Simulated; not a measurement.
**Ta2C: field gradients as cell or settings change**

Aim: follow the field gradients at the nuclei of Ta2C through further changes. The cell is an entry of the Crystallography Open Database (COD). Planned: z stretched by -3 %, ions relaxed; z stretched by -2 %, ions relaxed; z stretched by -1 %, ions relaxed; z stretched by +1 %, ions relaxed.

Method: DFT, PBE, plane-wave PAW, default files, scalar-relativistic, frozen cores.

## (1) The system as given

It takes space group P-3m1 (No. 164, trigonal). The conventional cell has a = 3.106 Å, b = 3.106 Å, c = 4.946 Å, α = 90.00°, β = 90.00°, γ = 120.00°. Ta (site symmetry 3m) is surrounded by 3 C at 2.18 Å. Around C (site symmetry -3m) lie 6 Ta at 2.18 Å.

As a file:

```cif
data_structure
_symmetry_space_group_name_H-M 'P 1'
_symmetry_Int_Tables_number 1
_cell_length_a 3.1059
_cell_length_b 3.1059
_cell_length_c 4.9464
_cell_angle_alpha 90.000
_cell_angle_beta 90.000
_cell_angle_gamma 120.000
_cell_volume 41.32
loop_
_atom_site_label
_atom_site_type_symbol
_atom_site_fract_x
_atom_site_fract_y
_atom_site_fract_z
_atom_site_occupancy
Ta1 Ta 0.33333 0.66667 0.25201 1
Ta2 Ta 0.66667 0.33333 0.74799 1
C1 C 0.00000 0.00000 0.00000 1
```

The earlier run gave: no gap over 0.1 eV on the mesh, largest force 0.244 eV/Å, pressure 4.0 GPa.

The printed gradients, by site:

| site | atoms | first shell | V_zz (10²¹ V/m²) | η | C_Q (MHz) |
| --- | --- | --- | --- | --- | --- |
| Ta | 1, 2 | 3 C at 2.18 Å | -7.51 | 0.00 | -575 (¹⁸¹Ta) |
| C | 3 | 6 Ta at 2.18 Å | -0.015 | 0.00 | – |

V_zz is the principal component of the electric field gradient with the largest magnitude, η = (V_xx − V_yy)/V_zz and C_Q = eQV_zz/h. Nuclear quadrupole moments: year-2017 set (Pyykkö). A dash under C_Q marks elements without a common quadrupolar isotope.

## (2) Z stretched by -3 %, ions relaxed

File input.yaml:

```yaml
crystal:
  lattice:
    - [3.1059007354, 0.0, 0.0]
    - [-1.5529503677, 2.6897889385, 0.0]
    - [0.0, 0.0, 4.798008]
  atoms:
    - { symbol: Ta, position: [0.3333333333, 0.6666666667, 0.2535208248] }
    - { symbol: Ta, position: [0.6666666667, 0.3333333333, 0.7464791752] }
    - { symbol: C, position: [0.0, 0.0, 0.0] }
kpoints:
  mp_grid: { grid: [17, 17, 10] }
scf:
  occupations: { method: fermi_dirac, width: 0.05 }
hamiltonian:
  xc: pbe
  pseudopotentials: { kind: paw, frozen_core: stored }
output:
  forces: true
  stress: true
  populations: true
  efg: { quadrupole_moments_barn: { Ta: 3.17 } }
relax:
  f_tol: 0.02
  max_steps: 60
```

Command:

```console
$ dft run input.yaml --threads 1 --pin off --max-ram 3072MiB --backend cpu --events-out ev --progress --plain --runs-dir out
```

The program printed:

```text
Warning: output.stress: scf.convergence.dr2_threshold = 1e-7 eV (the SCF's general default) is looser than the 3e-10 eV advised for a printed stress (1e-10 eV for each atom of the cell: 3). What an SCF threshold leaves in a stress goes as its square root, and in the free energy as the threshold itself, and one threshold admits the most on a small cell: of the crystals measured, under no hybrid functional and no lock of the moments, on runs that ended without the residual-converged pass, on stresses that held no estimate of that error, the worst erred by over 100 MPa in a component at 1e-7 eV an atom and by under 5 at 1e-10. Every solve of this run answers to scf.convergence.dr2_threshold, and the tensor of one is reported: a single SCF on the reported geometry and on this run's grids (its basis.xc_grid and basis.ecutrho_ratio typed), with scf.convergence.dr2_threshold at 3e-10 eV or tighter, prints it and tightens no other solve. Else set scf.convergence.dr2_threshold to 3e-10 eV or tighter. The threshold is an SCF's pass mark: one that does not reach it within its budget of iterations ends unconverged, or closes short of it on a stop that the run arms, and scf.convergence.dr2_threshold's page says what that costs each kind of run
Warning: RAYON_NUM_THREADS=1 ignored (pool sized by the plan → 1); use --threads N
Ta: output.efg is read without spin–orbit coupling, which moves field gradients at and beside such atoms by some per cent and up to a factor of two; PAW files take it under magnetization.noncollinear and magnetization.spin_orbit
Engine: dft, x86_64-unknown-linux-gnu
Pseudopotentials: kind: paw
Pseudopotential: Ta, paw, valence charge 13, recommended cutoff 420 eV (normal), Ta.paw
Pseudopotential: C, paw, valence charge 4, recommended cutoff 420 eV (normal), C.paw
Functional definition: PBE
  parameter kappa = 0.804
  parameter beta = 0.06672455060314922
  exchange = pbe_x(kappa = kappa, mu = beta*pi^2/3)
  correlation = pbe_c(beta = beta)
Crystal: 3 atoms, lattice volume = 40.084 Å³
Basis set: ecut = 420 eV, 761 PW (Γ), exchange–correlation on 48×48×72 points (8 copies of the dense FFT grid, shifted against one another)
Bands: 19, of which v1, the nominal top of the filled ones, is band 15 counted from 1 (14 counted from 0)
Symmetry: 12 space group operations
Space group: P-3m1 (ITA 164), of the structure as read, at distance tolerance 3.4e-5 Å
k-points: 294 of 2890
Non-local potential: Ta, projectors of the file, l = 0: 3, l = 1: 2, l = 2: 2, l = 3: 1
Non-local potential: C, projectors of the file, l = 0: 2, l = 1: 2, l = 2: 1
PAW form: soft (Blöchl's): semilocal exchange-correlation on the pseudo side does not see the compensation charge
PAW one-centre angular grid: Ta, 590 points (default); XC on 64 Gauss nodes
PAW one-centre angular grid: C, 110 points (default); XC on 64 Gauss nodes
Initial density: superposition of atomic densities (neutral atoms: chi_scale 0, normalization atom), corrected by the library's trained network
Initial wavefunctions: pseudopotential atomic-orbital guess
Functional: x = pbe(κ = 0.804, μ = 0.2195149727645171), c = pbe(β = 0.06672455060314922)
SCF iter   1: F=—  HF=-20117.209913 eV  |F-HF|=—  |Δ(HF+E_count)|=         —  Δρ=9.02e-3  dr2=3.35e-2  ethr=1.77e-3  ⟨swp⟩=5.7  Hψ=26073  notcnv=0
preconditioner: auto → none  [metal: Δε(μ)=0.020 eV  Ē_g=7.365 eV  σ=0.050 eV  W_gap=0.10  n_scr=8 (ndim 8)  ℏωp=21.9 eV  f_vac=0.000  D(μ)=0.67/eV (n_scr^D=2)  sad-step TF]
SCF iter   2: F=—  HF=-20117.204200 eV  |F-HF|=—  |Δ(HF+E_count)|=   5.71e-3  Δρ=5.15e-3  dr2=1.07e-2  ethr=1.12e-4  ⟨swp⟩=1.0  Hψ=7953  notcnv=0
SCF iter   3: F=—  HF=-20117.201649 eV  |F-HF|=—  |Δ(HF+E_count)|=   2.55e-3  Δρ=4.20e-4  dr2=9.06e-5  ethr=3.58e-5  ⟨swp⟩=2.0  Hψ=7316  notcnv=0
SCF iter   4: F=—  HF=-20117.201629 eV  |F-HF|=—  |Δ(HF+E_count)|=   2.01e-5  Δρ=1.02e-4  dr2=9.44e-6  ethr=3.02e-7  ⟨swp⟩=2.0  Hψ=7673  notcnv=0
iter 5 did not close the SCF: its close was put off for the readings that it lacked (scf_convergence_deferred on its scf_iter line)
SCF iter   5: F=-20117.201626 eV  HF=-20117.201628 eV  |F-HF|=1.92e-6  |Δ(HF+E_count)|=   8.46e-7  Δρ=4.31e-5  dr2=2.22e-6  ethr=3.15e-8  ⟨swp⟩=2.1  Hψ=8630  notcnv=0
SCF iter   6: F=-20117.201627 eV  HF=-20117.201627 eV  |F-HF|=6.40e-8  |Δ(HF+E_count)|=   5.82e-7  Δρ=1.20e-5  dr2=9.01e-8  ethr=7.39e-9  ⟨swp⟩=2.2  Hψ=17927  notcnv=0
SCF 1 converged in 6 iterations: F = -20117.201627 eV  dr2 = 9.01e-8
relax step   1: F+E_penalty+E_count = -20117.20162720 eV  Δ(F+E_penalty+E_count) = +0.000e0 eV  max|allowed force component| = 2.910e-1 eV/Å  Δτ_max = 0.0000 Å  (6 SCF iters, dr2 threshold 1.00e-5 eV, accepted)
Initial density: handed on by an earlier stage of this run
Initial wavefunctions: those handed on with the density
iter 1 solved again at ethr=4.98e-5 eV; its pass at ethr=3.10e-3 eV (dr2=1.49e-2 eV) is discarded
SCF iter   1: F=—  HF=-20117.202506 eV  |F-HF|=—  |Δ(HF+E_count)|=         —  Δρ=3.78e-3  dr2=1.42e-2  ethr=4.98e-5  ⟨swp⟩=1.2  Hψ=18923  notcnv=0
preconditioner: auto → none  [metal: Δε(μ)=0.012 eV  Ē_g=7.263 eV  σ=0.050 eV  W_gap=0.06  n_scr=8 (ndim 8)  ℏωp=21.9 eV  f_vac=0.000  D(μ)=0.62/eV (n_scr^D=2)]
SCF iter   2: F=—  HF=-20117.199835 eV  |F-HF|=—  |Δ(HF+E_count)|=   2.67e-3  Δρ=1.29e-3  dr2=1.75e-3  ethr=4.72e-5  ⟨swp⟩=2.0  Hψ=8893  notcnv=0
SCF iter   3: F=—  HF=-20117.199394 eV  |F-HF|=—  |Δ(HF+E_count)|=   4.41e-4  Δρ=6.28e-4  dr2=7.01e-5  ethr=5.85e-6  ⟨swp⟩=2.2  Hψ=8346  notcnv=0
SCF iter   4: F=—  HF=-20117.199395 eV  |F-HF|=—  |Δ(HF+E_count)|=   1.37e-6  Δρ=1.63e-4  dr2=3.06e-6  ethr=2.34e-7  ⟨swp⟩=2.6  Hψ=8555  notcnv=0
iter 5 did not close the SCF: its close was put off for the readings that it lacked (scf_convergence_deferred on its scf_iter line)
SCF iter   5: F=-20117.199396 eV  HF=-20117.199396 eV  |F-HF|=1.76e-8  |Δ(HF+E_count)|=   9.58e-7  Δρ=2.23e-5  dr2=5.21e-8  ethr=1.02e-8  ⟨swp⟩=1.6  Hψ=7461  notcnv=0
SCF iter   6: F=-20117.199396 eV  HF=-20117.199396 eV  |F-HF|=1.09e-11  |Δ(HF+E_count)|=   2.07e-8  Δρ=2.14e-6  dr2=6.30e-10  ethr=1.74e-10  ⟨swp⟩=1.1  Hψ=16876  notcnv=0
SCF 2 converged in 6 iterations: F = -20117.199396 eV  dr2 = 6.30e-10
relax step   2: F+E_penalty+E_count = -20117.19939606 eV  Δ(F+E_penalty+E_count) = +2.231e-3 eV  max|allowed force component| = 4.079e-1 eV/Å  Δτ_max = 0.0192 Å  (6 SCF iters, dr2 threshold 5.29e-6 eV, rejected (line search))
SCF iter   1: F=—  HF=-20117.205006 eV  |F-HF|=—  |Δ(HF+E_count)|=         —  Δρ=2.23e-3  dr2=4.89e-3  ethr=1.63e-4  ⟨swp⟩=2.0  Hψ=12272  notcnv=0
preconditioner: auto → none  [metal: Δε(μ)=0.019 eV  Ē_g=7.321 eV  σ=0.050 eV  W_gap=0.09  n_scr=8 (ndim 8)  ℏωp=21.9 eV  f_vac=0.000  D(μ)=0.66/eV (n_scr^D=2)]
SCF iter   2: F=—  HF=-20117.204132 eV  |F-HF|=—  |Δ(HF+E_count)|=   8.73e-4  Δρ=7.86e-4  dr2=6.66e-4  ethr=1.63e-5  ⟨swp⟩=2.0  Hψ=9279  notcnv=0
SCF iter   3: F=—  HF=-20117.203963 eV  |F-HF|=—  |Δ(HF+E_count)|=   1.70e-4  Δρ=3.72e-4  dr2=2.47e-5  ethr=2.22e-6  ⟨swp⟩=2.0  Hψ=8103  notcnv=0
SCF iter   4: F=—  HF=-20117.203960 eV  |F-HF|=—  |Δ(HF+E_count)|=   2.85e-6  Δρ=9.93e-5  dr2=1.11e-6  ethr=8.22e-8  ⟨swp⟩=2.6  Hψ=8763  notcnv=0
iter 5 did not close the SCF: its close was put off for the readings that it lacked (scf_convergence_deferred on its scf_iter line)
SCF iter   5: F=-20117.203960 eV  HF=-20117.203960 eV  |F-HF|=6.46e-9  |Δ(HF+E_count)|=   3.79e-7  Δρ=1.31e-5  dr2=1.90e-8  ethr=3.71e-9  ⟨swp⟩=1.6  Hψ=7090  notcnv=0
SCF iter   6: F=-20117.203960 eV  HF=-20117.203960 eV  |F-HF|=3.27e-11  |Δ(HF+E_count)|=   8.05e-9  Δρ=1.37e-6  dr2=2.56e-10  ethr=6.33e-11  ⟨swp⟩=2.0  Hψ=18024  notcnv=0
SCF 3 converged in 6 iterations: F = -20117.203960 eV  dr2 = 2.56e-10
relax step   3: F+E_penalty+E_count = -20117.20396030 eV  Δ(F+E_penalty+E_count) = -2.333e-3 eV  max|allowed force component| = 2.861e-3 eV/Å  Δτ_max = 0.0079 Å  (6 SCF iters, accepted)
NSCF: frozen V_eff on 294 k-points
the band table was solved once a step of the walk had ended and its energy, with any forces and stress, was formed, with the checks that follow a solve (26746 applications of the Hamiltonian). They found nothing against the state; the energy, forces and stress were not computed again (output.eigenvalues in the input reference)
SCF converged after 6 iterations
Free energy (F): -20117.203960 eV
Harris-Foulkes:  -20117.203960 eV  (|F-HF|=3.27e-11)
Internal energy: -20117.198490 eV  (E = F + TS)
E sigma→0 (E₀):  -20117.201225 eV
Entropy (-TS):   -0.005470 eV (-1.823 meV/atom)
Fermi energy:    19.112353 eV
--- Per-component energies (eV) ---
  E_band       = -171.279367
  E_kinetic    = 825.266203
  E_local      = -1141.314906  (includes V_loc(G=0)·N_el)
  E_nonlocal   = 55.681859
  E_hartree    = 396.860477
  E_xc         = -487.675354
  E_vxc        = -471.202403  (∫ρ·V_xc dr)
  E_paw        = -16892.897878  (= ΣΔE_a)
  E_vpaw       = -233.431620  (= ΣTr[D̂ρ^β])
  E_aug_tail   = 0.000337  (compensation charges beyond the density's cutoff)
  E_ewald      = -2873.119228
  E_smearing   = -0.005470  (= −TS)
  E_closure    = 0.000000  (closes the sum)
  Σ components = -20117.203960   (vs F -20117.203960, Δ=0.00e0)
--- Forces (eV/Å), atoms counted from 1 ---
  atom   1  Ta     0.00000000     0.00000000     0.00286130
  atom   2  Ta     0.00000000    -0.00000000    -0.00286130
  atom   3  C     -0.00000000     0.00000000     0.00000000
  max |Σ_I F_I| component: 3.70e-17 eV/Å
--- Stress (GPa, compression-positive) ---
        8.881570       0.000000       0.000000
        0.000000       8.881570       0.000000
        0.000000       0.000000      20.351903
  P = ⅓ Tr σ = 12.7050 GPa (127.050 kbar)
--- PAW observables at the nuclei: V_zz in 10²¹ V/m², potentials from the cell's mean, atoms counted from 1 ---
  atom   1  Ta V_zz =   -11.631116   η = 0.0000   by run symmetry: allowed   C_q = -891.5280 MHz
            electrostatic potential = -14501.100860 V   contact ρ = none
  atom   2  Ta V_zz =   -11.631116   η = 0.0000   by run symmetry: allowed   C_q = -891.5280 MHz
            electrostatic potential = -14501.100860 V   contact ρ = none
  atom   3  C  V_zz =    -0.156687   η = 0.0000   by run symmetry: allowed
            electrostatic potential = -430.997125 V   contact ρ = none
--- Band table (eV; the first three rows and the last of 294) ---
  k-point 0: bands = ["-48.5742", "-48.4857", "-15.6552", "-14.9130", "-14.9130", "-14.7684", "-14.7684", "-14.6282", "6.0621", "12.2608", "15.4042", "15.4042", "16.2706", "19.4064", "19.6831", "19.6831", "20.1238", "20.1238", "21.4960"]
  k-point 1: bands = ["-48.5720", "-48.4878", "-15.6319", "-14.9096", "-14.9096", "-14.7719", "-14.7719", "-14.6554", "6.1108", "12.1874", "15.3709", "15.3709", "16.3268", "19.2625", "19.5714", "19.5714", "20.2136", "20.2136", "21.7140"]
  k-point 2: bands = ["-48.5659", "-48.4941", "-15.5637", "-14.8998", "-14.8998", "-14.7818", "-14.7818", "-14.7335", "6.2435", "11.9902", "15.2897", "15.2897", "16.4945", "18.9260", "19.2825", "19.2825", "20.5865", "20.5865", "22.1725"]
  k-point 293: bands = ["-48.4891", "-48.4885", "-15.4691", "-15.4676", "-15.2709", "-15.2567", "-14.8089", "-14.8079", "8.0230", "13.2170", "13.4876", "14.9372", "17.5467", "17.9177", "18.0027", "20.4354", "21.4706", "21.8412", "24.1260"]
--- Relaxed structure (3 steps of the walk, 2 accepted, 0 SCFs on fresh bases) ---
  F+E_penalty+E_count = -20117.20396030 eV   max|allowed force component| = 2.861e-3 eV/Å
  atoms:
    - { symbol: Ta, position: [0.3333333333333333, 0.6666666666666666, 0.25517449917882723] }
    - { symbol: Ta, position: [0.6666666666666666, 0.3333333333333333, 0.7448255008211727] }
    - { symbol: C, position: [2.94801762484293e-36, 1.1063430337451824e-35, 1.205169225768143e-19] }
--- Löwdin populations: 3 sites ---
  site symbol       q [e]
     0     Ta     12.5298
     1     Ta     12.5298
     2      C      4.7548
  spilling = 0.006185 (of n_electrons = 30.000000)
```

Run time: 69 s. Hardware: 1 thread of Intel Xeon at 2.50GHz (Skylake/Cascade Lake), shared host; peak memory 0.54 GiB.

The steps of the relaxation:

| step | energy change (eV) | largest force component (eV/Å) |
| --- | --- | --- |
| 1 | 0.0000 | 0.291 |
| 2 (rejected) | 0.0022 | 0.408 |
| 3 | -0.0023 | 0.003 |

Largest displacement: 0.008 Å (atom 1 and its like, Ta); mean 0.005 Å.

State: no gap over 0.1 eV on the mesh, largest force 0.003 eV/Å, pressure 12.7 GPa.

The printed gradients, by site:

| site | atoms | first shell | V_zz (10²¹ V/m²) | η | C_Q (MHz) |
| --- | --- | --- | --- | --- | --- |
| Ta | 1, 2 | 3 C at 2.17 Å | -11.63 | 0.00 | -892 (¹⁸¹Ta) |
| C | 3 | 6 Ta at 2.17 Å | -0.16 | 0.00 | – |

Direction of the V_zz axis (Cartesian unit vector):

| site | atom | x | y | z |
| --- | --- | --- | --- | --- |
| Ta | 1 | 0.00 | 0.00 | 1.00 |
| C | 3 | 0.00 | 0.00 | 1.00 |

[end of part 1 of 2]
